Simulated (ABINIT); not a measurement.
# HfTeSe (P1) in ABINIT: single point with PBEsol

Aim: the single point of HfTeSe with PBEsol.

All numbers are computed with ABINIT 10.8.3 (patched build); they aren't measurements. Logs are shortened: lines on timing, memory, paths and dates and some standing lists are left out, and cuts for length are marked. The log counts tension as positive stress, the text compression.

## 1. The cell of the first run

The typed cell holds 3 atoms: a = 3.884 Å, b = 3.884 Å, c = 6.770 Å, α = 90.00°, β = 90.00°, γ = 120.00°.

The cell comes from a database or a generator and needn't be the stable form of this composition.

## 2. Single point, PBEsol (atoms moved at random, drawn with an rms of 0.05 Å)

run.abi

```
pp_dirpath "./"
pseudos "Hf.upf, Te.upf, Se.upf"

acell 7.3397206661 7.3397206662 12.7926515173
rprim
     1.0000000000     0.0000000000     0.0000000000
    -0.5000000000     0.8660254038     0.0000000000
     0.0000000000     0.0000000000     1.0000000000
ntypat 3
znucl 72 52 34
natom 3
typat 1 2 3
xred
     0.0079320000     0.0095140000     0.9783060000
     0.6619690000     0.3281280000     0.2552990000
     0.3468640000     0.6808080000     0.7688640000
chkprim 0
chksymtnons 0
tolsym 1.0e-6

ecut 43.0

kptopt 1
ngkpt 8 8 4
nshiftk 1
shiftk 0.0 0.0 0.0

ixc -116133

nband 27
occopt 3
tsmear 0.05 eV

nstep 100
tolvrs 1.0e-10

iomode 3
prtwf 0
prteig 0
prtebands 0
enunit 2
prtden 1
prtvha 1
prtvclmb 1
prtpot 1
prtelf 1
```

Potentials or basis: PseudoDojo NC SR PBEsol v0.4.1 standard.

Started as:

```
> abinit run.abi > log 2>&1
```

run.abo:

```text
.Version 10.8.3 of ABINIT
 Symmetries : space group P1 (#  1); Bravais aP (primitive triclinic)
================================================================================
 Values of the parameters that define the memory need of the present run
     intxc =       0    ionmov =       0      iscf =       7    lmnmax =       8
     lnmax =       8     mgfft =      80  mpssoang =       4    mqgrid =    3777
     natom =       3  nloc_mem =       1    nspden =       1   nspinor =       1
    nsppol =       1      nsym =       1    n1xccc =    2501    ntypat =       3
    occopt =       3   xclevel =       2
       mpw =        8056          nfft =      162000          nkpt =         132
================================================================================
================================================================================

--------------------------------------------------------------------------------
------------- Echo of variables that govern the present computation ------------
--------------------------------------------------------------------------------
 -outvars: echo values of preprocessed input variables --------
            acell      7.3397206661E+00  7.3397206662E+00  1.2792651517E+01 Bohr
              amu      1.78490000E+02  1.27600000E+02  7.89600000E+01
          chkprim           0
      chksymtnons           0
             ecut      4.30000000E+01 Hartree
           enunit           2
                       outvar_i_n : Printing only first  50 k-points.
              ixc     -116133
                       outvar_i_n : Printing only first  50 k-points.
         kptrlatt        8    0    0      0    8    0      0    0    4
          kptrlen      5.11706061E+01
            natom           3
            nband          27
            ngfft          45      45      80
             nkpt         132
            nstep         100
             nsym           1
           ntypat           3
                       prtocc : prtvol=0, do not print more k-points.
           occopt           3
        prtebands           0
           prteig           0
           prtelf           1
           prtpot           1
         prtvclmb           1
           prtvha           1
            prtwf           0
            rprim      1.0000000000E+00  0.0000000000E+00  0.0000000000E+00
                      -5.0000000000E-01  8.6602540380E-01  0.0000000000E+00
                       0.0000000000E+00  0.0000000000E+00  1.0000000000E+00
          spgroup           1
           tolsym      1.00000000E-06
           tolvrs      1.00000000E-10
           tsmear      1.83746611E-03 Hartree
            typat      1  2  3
                       outvars : Printing only first  50 k-points.
           xangst      1.2331740983E-02  3.2001802703E-02  6.6227203846E+00
                       1.9338694471E+00  1.1037090096E+00  1.7282669139E+00
                       2.5090723369E-02  2.2900024485E+00  5.2048860845E+00
            xcart      2.3303613114E-02  6.0474642644E-02  1.2515127735E+01
                       3.6544836182E+00  2.0857077508E+00  3.2659511397E+00
                       4.7414595469E-02  4.3274774553E+00  9.8358092162E+00
             xred      7.9320000000E-03  9.5140000000E-03  9.7830600000E-01
                       6.6196900000E-01  3.2812800000E-01  2.5529900000E-01
                       3.4686400000E-01  6.8080800000E-01  7.6886400000E-01
            znucl       72.00000   52.00000   34.00000

================================================================================

 chkinp: Checking input parameters for consistency.

================================================================================
== DATASET  1 ==================================================================

--- !DatasetInfo
iteration_state: {dtset: 1, }
dimensions: {natom: 3, nkpt: 132, mband: 27, nsppol: 1, nspinor: 1, nspden: 1, mpw: 8056, }
cutoff_energies: {ecut:  43.0, pawecutdg:  -1.0, }
electrons: {nelect:   4.40000000E+01, charge:   0.00000000E+00, occopt:   3.00000000E+00, tsmear:   1.83746611E-03, }
meta: {optdriver: 0, ionmov: 0, optcell: 0, iscf: 7, paral_kgb: 0, }
...

 Real(R)+Recip(G) space primitive vectors, cartesian coordinates (Bohr,Bohr^-1):
 R(1)=  7.3397207  0.0000000  0.0000000  G(1)=  0.1362450  0.0786611  0.0000000
 R(2)= -3.6698603  6.3563846  0.0000000  G(2)=  0.0000000  0.1573221  0.0000000
 R(3)=  0.0000000  0.0000000 12.7926515  G(3)=  0.0000000  0.0000000  0.0781699
 Unit cell volume ucvol=  5.9682948E+02 bohr^3
 Angles (23,13,12)=  9.00000000E+01  9.00000000E+01  1.20000000E+02 degrees

 getcut: wavevector=  0.0000  0.0000  0.0000  ngfft=  45  45  80
         ecut(hartree)=     43.000   => boxcut(ratio)=   2.03083

--- Pseudopotential description ------------------------------------------------
- pspini: atom type   1  psp file is ./Hf.upf
12 -116133 3 -1 1656                          pspcod,pspxc,lmax,lloc,mmax
     nproj     2     2     2     2

- pspini: atom type   2  psp file is ./Te.upf
12 -116133 2 -1 1294                          pspcod,pspxc,lmax,lloc,mmax
     nproj     2     2     2     0

- pspini: atom type   3  psp file is ./Se.upf
12 -116133 2 -1 1198                          pspcod,pspxc,lmax,lloc,mmax
     nproj     2     2     2     0

   3.87183374E+03                                ecore*ucvol(ha*bohr**3)
--------------------------------------------------------------------------------

================================================================================

--- !BeginCycle
iteration_state: {dtset: 1, }
solver: {iscf: 7, nstep: 100, nline: 4, wfoptalg: 0, }
tolerances: {tolvrs: 1.00E-10, }
...

     iter   Etot(hartree)      deltaE(h)  residm     vres2
 ETOT  1  -280.89113779009    -2.809E+02 2.130E+00 1.287E+02
 ETOT  2  -282.27304756134    -1.382E+00 4.578E-02 1.240E+02
 ETOT  3  -282.28314643645    -1.010E-02 1.421E-02 2.454E+01
 ETOT  4  -282.28454262678    -1.396E-03 6.940E-03 6.304E+00
 ETOT  5  -282.28505172819    -5.091E-04 7.274E-03 9.779E-01
 ETOT  6  -282.28511024595    -5.852E-05 6.856E-03 9.172E-03
 ETOT  7  -282.28511040905    -1.631E-07 3.084E-03 2.529E-03
 ETOT  8  -282.28511056010    -1.511E-07 1.611E-03 1.737E-04
 ETOT  9  -282.28511056299    -2.890E-09 1.629E-03 5.165E-05
 ETOT 10  -282.28511056612    -3.134E-09 9.388E-04 1.899E-07
 ETOT 11  -282.28511056613    -4.377E-12 8.670E-04 1.195E-08
 ETOT 12  -282.28511056613    -4.491E-12 4.307E-04 1.371E-09
 ETOT 13  -282.28511056613     6.423E-12 3.649E-04 1.005E-10
 ETOT 14  -282.28511056613    -5.286E-12 1.707E-04 5.554E-11

 At SCF step   14       vres2   =  5.55E-11 < tolvrs=  1.00E-10 =>converged.

 Compute ELF
--------------------------------------------------------------------------------

 Compute kinetic energy density

 Compute gradient of the electron density
 Electron Localization Function (ELF) [min:0;max:1]
)     Maximum=    8.7800E-01  at reduced coord.    0.9333    0.8667    0.0250
)     Minimum=    0.0000E+00  at reduced coord.    0.6667    0.3333    0.2500
   Integrated=    2.0040E+02

--------------------------------------------------------------------------------
 End of ELF section

 Cartesian components of stress tensor (hartree/bohr^3)
  sigma(1 1)=  8.16515136E-05  sigma(3 2)= -2.87339332E-05
  sigma(2 2)=  1.01943122E-04  sigma(3 1)= -1.66510000E-05
  sigma(3 3)=  4.79903540E-05  sigma(2 1)= -5.85456104E-06

--- !ResultsGS
iteration_state: {dtset: 1, }
comment   : Summary of ground state results
lattice_vectors:
- [  7.3397207,   0.0000000,   0.0000000, ]
- [ -3.6698603,   6.3563846,   0.0000000, ]
- [  0.0000000,   0.0000000,  12.7926515, ]
lattice_lengths: [   7.33972,    7.33972,   12.79265, ]
lattice_angles: [ 90.000,  90.000, 120.000, ] # degrees, (23, 13, 12)
lattice_volume:   5.9682948E+02
convergence: {deltae: -5.286E-12, res2:  5.554E-11, residm:  1.707E-04, diffor: null, }
etotal    :  -2.82285111E+02
entropy   :   0.00000000E+00
fermie    :   1.88379234E-01
cartesian_stress_tensor: # hartree/bohr^3
- [  8.16515136E-05,  -5.85456104E-06,  -1.66510000E-05, ]
- [ -5.85456104E-06,   1.01943122E-04,  -2.87339332E-05, ]
- [ -1.66510000E-05,  -2.87339332E-05,   4.79903540E-05, ]
pressure_GPa:  -2.2712E+00
xred      :
- [  7.9320E-03,   9.5140E-03,   9.7831E-01, Hf]
- [  6.6197E-01,   3.2813E-01,   2.5530E-01, Te]
- [  3.4686E-01,   6.8081E-01,   7.6886E-01, Se]
cartesian_forces: # hartree/bohr
- [  3.52880575E-04,   9.68203559E-05,   8.80815424E-03, ]
- [  1.48128819E-03,   2.78678587E-03,  -6.19671413E-03, ]
- [ -1.83416876E-03,  -2.88360623E-03,  -2.61144011E-03, ]
force_length_stats: {min:   4.30104399E-03, max:   8.81575181E-03, mean:   6.69030218E-03, }
...

 Integrated electronic density in atomic spheres:
 ------------------------------------------------
 Atom  Sphere_radius  Integrated_density
    1        2.00000          8.34501101
    2        2.00000         11.96309810
    3        2.00000         13.28180363
================================================================================

 ----iterations are completed or convergence reached----

 Mean square residual over all n,k,spin=   60.692E-08; max=  17.066E-05
 reduced coordinates (array xred) for    3 atoms
       0.007932000000      0.009514000000      0.978306000000
       0.661969000000      0.328128000000      0.255299000000
       0.346864000000      0.680808000000      0.768864000000
 rms dE/dt=  4.7945E-02; max dE/dt=  7.9275E-02; dE/dt below (all hartree)
    1      -0.002589460461      0.000678937008     -0.112677418276
    2      -0.010871657152     -0.012278419922      0.079274633772
    3       0.013462870767      0.011597508912      0.033409472610

 cartesian coordinates (angstrom) at end:
    1      0.01233174098347     0.03200180270307     6.62272038455927
    2      1.93386944707799     1.10370900960200     1.72826691388747
    3      0.02509072336934     2.29000244846254     5.20488608447028

 cartesian forces (hartree/bohr) at end:
    1      0.00035288057456     0.00009682035587     0.00880815423545
    2      0.00148128818952     0.00278678587492    -0.00619671412890
    3     -0.00183416876408    -0.00288360623079    -0.00261144010655
 frms,max,avg= 4.0079936E-03 8.8081542E-03  -7.962E-08  5.755E-08 -1.743E-07 h/b

 cartesian forces (eV/Angstrom) at end:
    1      0.01814584872863     0.00497870287608     0.45293350174432
    2      0.07617090128493     0.14330229139926    -0.31864785228387
    3     -0.09431675001356    -0.14828099427535    -0.13428564946045
 frms,max,avg= 2.0609932E-01 4.5293350E-01  -4.094E-06  2.959E-06 -8.961E-06 e/A
 length scales=  7.339720666100  7.339720666200 12.792651517300 bohr
              =  3.884012908259  3.884012908312  6.769579645386 angstroms
 Fermi (or HOMO) energy (hartree) =   0.18838   Average Vxc (hartree)=  -0.36450
 Eigenvalues (hartree) for nkpt= 132  k points:
 kpt#   1, nband= 27, wtk=  0.00391, kpt=  0.0000  0.0000  0.0000 (reduced coord)
  -2.13150   -1.56965   -1.56957   -1.56917   -1.56911   -1.56892   -1.14762   -1.14749
  -1.14671   -1.14663   -1.14619   -0.97698   -0.97633   -0.97614   -0.31645   -0.22905
  -0.00622    0.07255    0.07364    0.15773    0.19243    0.19471    0.21679    0.21887
   0.23261    0.30049    0.33811
      occupation numbers for kpt#   1
   2.00000    2.00000    2.00000    2.00000    2.00000    2.00000    2.00000    2.00000
   2.00000    2.00000    2.00000    2.00000    2.00000    2.00000    2.00000    2.00000
   2.00000    2.00000    2.00000    2.00000    0.19876    0.06169    0.00000    0.00000
   0.00000    0.00000    0.00000
 prteigrs : prtvol=0 or 1, do not print more k-points.

 Fermi (or HOMO) energy (eV) =   5.12606   Average Vxc (eV)=  -9.91861
 Eigenvalues (   eV  ) for nkpt= 132  k points:
 kpt#   1, nband= 27, wtk=  0.00391, kpt=  0.0000  0.0000  0.0000 (reduced coord)
 -58.00118  -42.71241  -42.71008  -42.69938  -42.69760  -42.69242  -31.22827  -31.22469
 -31.20359  -31.20152  -31.18955  -26.58486  -26.56737  -26.56206   -8.61104   -6.23266
  -0.16916    1.97428    2.00374    4.29202    5.23627    5.29843    5.89923    5.95578
   6.32957    8.17668    9.20054
 prteigrs : prtvol=0 or 1, do not print more k-points.

--- !EnergyTerms
iteration_state     : {dtset: 1, }
comment             : Components of total free energy in Hartree
kinetic             :  1.49560832112523E+02
hartree             :  8.09737298567897E+01
xc                  : -6.24890564605674E+01
Ewald energy        : -1.48968866234628E+02
psp_core            :  6.48733663827176E+00
local_psp           : -2.28390000784805E+02
non_local_psp       : -7.94588361297164E+01
internal            : -2.82284861002132E+02
'-kT*entropy'       : -2.49563999607474E-04
total_energy        : -2.82285110566132E+02
total_energy_eV     : -7.68136917510446E+03
band_energy         : -3.73720383753592E+01
...

 Cartesian components of stress tensor (hartree/bohr^3)
  sigma(1 1)=  8.16515136E-05  sigma(3 2)= -2.87339332E-05
  sigma(2 2)=  1.01943122E-04  sigma(3 1)= -1.66510000E-05
  sigma(3 3)=  4.79903540E-05  sigma(2 1)= -5.85456104E-06

-Cartesian components of stress tensor (GPa)         [Pressure= -2.2712E+00 GPa]
- sigma(1 1)=  2.40227047E+00  sigma(3 2)= -8.45381502E-01
- sigma(2 2)=  2.99927018E+00  sigma(3 1)= -4.89889334E-01
- sigma(3 3)=  1.41192496E+00  sigma(2 1)= -1.72247133E-01

== END DATASET(S) ==============================================================
================================================================================

 -outvars: echo values of variables after computation  --------
            acell      7.3397206661E+00  7.3397206662E+00  1.2792651517E+01 Bohr
           etotal     -2.8228511057E+02
            fcart      3.5288057456E-04  9.6820355872E-05  8.8081542354E-03
                       1.4812881895E-03  2.7867858749E-03 -6.1967141289E-03
                      -1.8341687641E-03 -2.8836062308E-03 -2.6114401065E-03
            rprim      1.0000000000E+00  0.0000000000E+00  0.0000000000E+00
                      -5.0000000000E-01  8.6602540380E-01  0.0000000000E+00
                       0.0000000000E+00  0.0000000000E+00  1.0000000000E+00
           strten      8.1651513613E-05  1.0194312151E-04  4.7990354039E-05
                      -2.8733933234E-05 -1.6651000011E-05 -5.8545610382E-06
           xangst      1.2331740983E-02  3.2001802703E-02  6.6227203846E+00
                       1.9338694471E+00  1.1037090096E+00  1.7282669139E+00
                       2.5090723369E-02  2.2900024485E+00  5.2048860845E+00
             xred      7.9320000000E-03  9.5140000000E-03  9.7830600000E-01
                       6.6196900000E-01  3.2812800000E-01  2.5529900000E-01
                       3.4686400000E-01  6.8080800000E-01  7.6886400000E-01
 Calculation completed.
```

Run time: 18 min. Hardware: 1 thread of Intel Xeon 6975P-C (Granite Rapids), shared host; peak memory 0.52 GiB.

Results:

| Quantity | Value |
| --- | --- |
| Free energy | -7681.3692 eV |
| Pressure | -2.3 GPa |
| Largest force | 0.453 eV/Å |
| Band gap on the k mesh | none (metal or under the smearing width) |
| Valence electrons inside the program's atomic spheres | Hf 8.35; Te 11.96; Se 13.28 |

Forces in eV/Å, atoms in the order of the input:
```
Hf   0.018  0.005  0.453
Te   0.076  0.143 -0.319
Se  -0.094 -0.148 -0.134
```

Stress tensor (GPa, compression positive):
```
-2.40  0.17  0.49
 0.17 -3.00  0.85
 0.49  0.85 -1.41
```

Levels at points of the mesh, in eV from the Fermi level:
```tsv
k point	band 19	band 20	band 21	band 22	band 23	band 24	band 25	band 26
(0.00, 0.00, 0.00)	-3.12	-0.83	0.11	0.17	0.77	0.83	1.20	3.05
(0.50, 0.00, 0.00)	-3.15	-3.04	-2.45	-1.31	0.09	2.33	2.36	3.61
(0.00, 0.50, 0.00)	-3.20	-3.10	-2.39	-1.33	0.11	2.36	2.39	3.55
(0.50, 0.50, 0.00)	-3.18	-3.07	-2.43	-1.32	0.11	2.34	2.38	3.59
(0.00, 0.00, 0.50)	-3.10	-2.55	0.02	0.06	0.76	0.81	1.47	4.12
(0.50, 0.00, 0.50)	-3.10	-2.97	-1.75	-1.17	-0.05	2.34	2.36	3.63
(0.00, 0.50, 0.50)	-3.16	-2.94	-1.64	-1.19	-0.01	2.36	2.39	3.48
(0.50, 0.50, 0.50)	-3.14	-2.95	-1.71	-1.18	-0.02	2.34	2.39	3.56
```

Spin-orbit coupling is left out, which matters for the levels of Hf, Te.
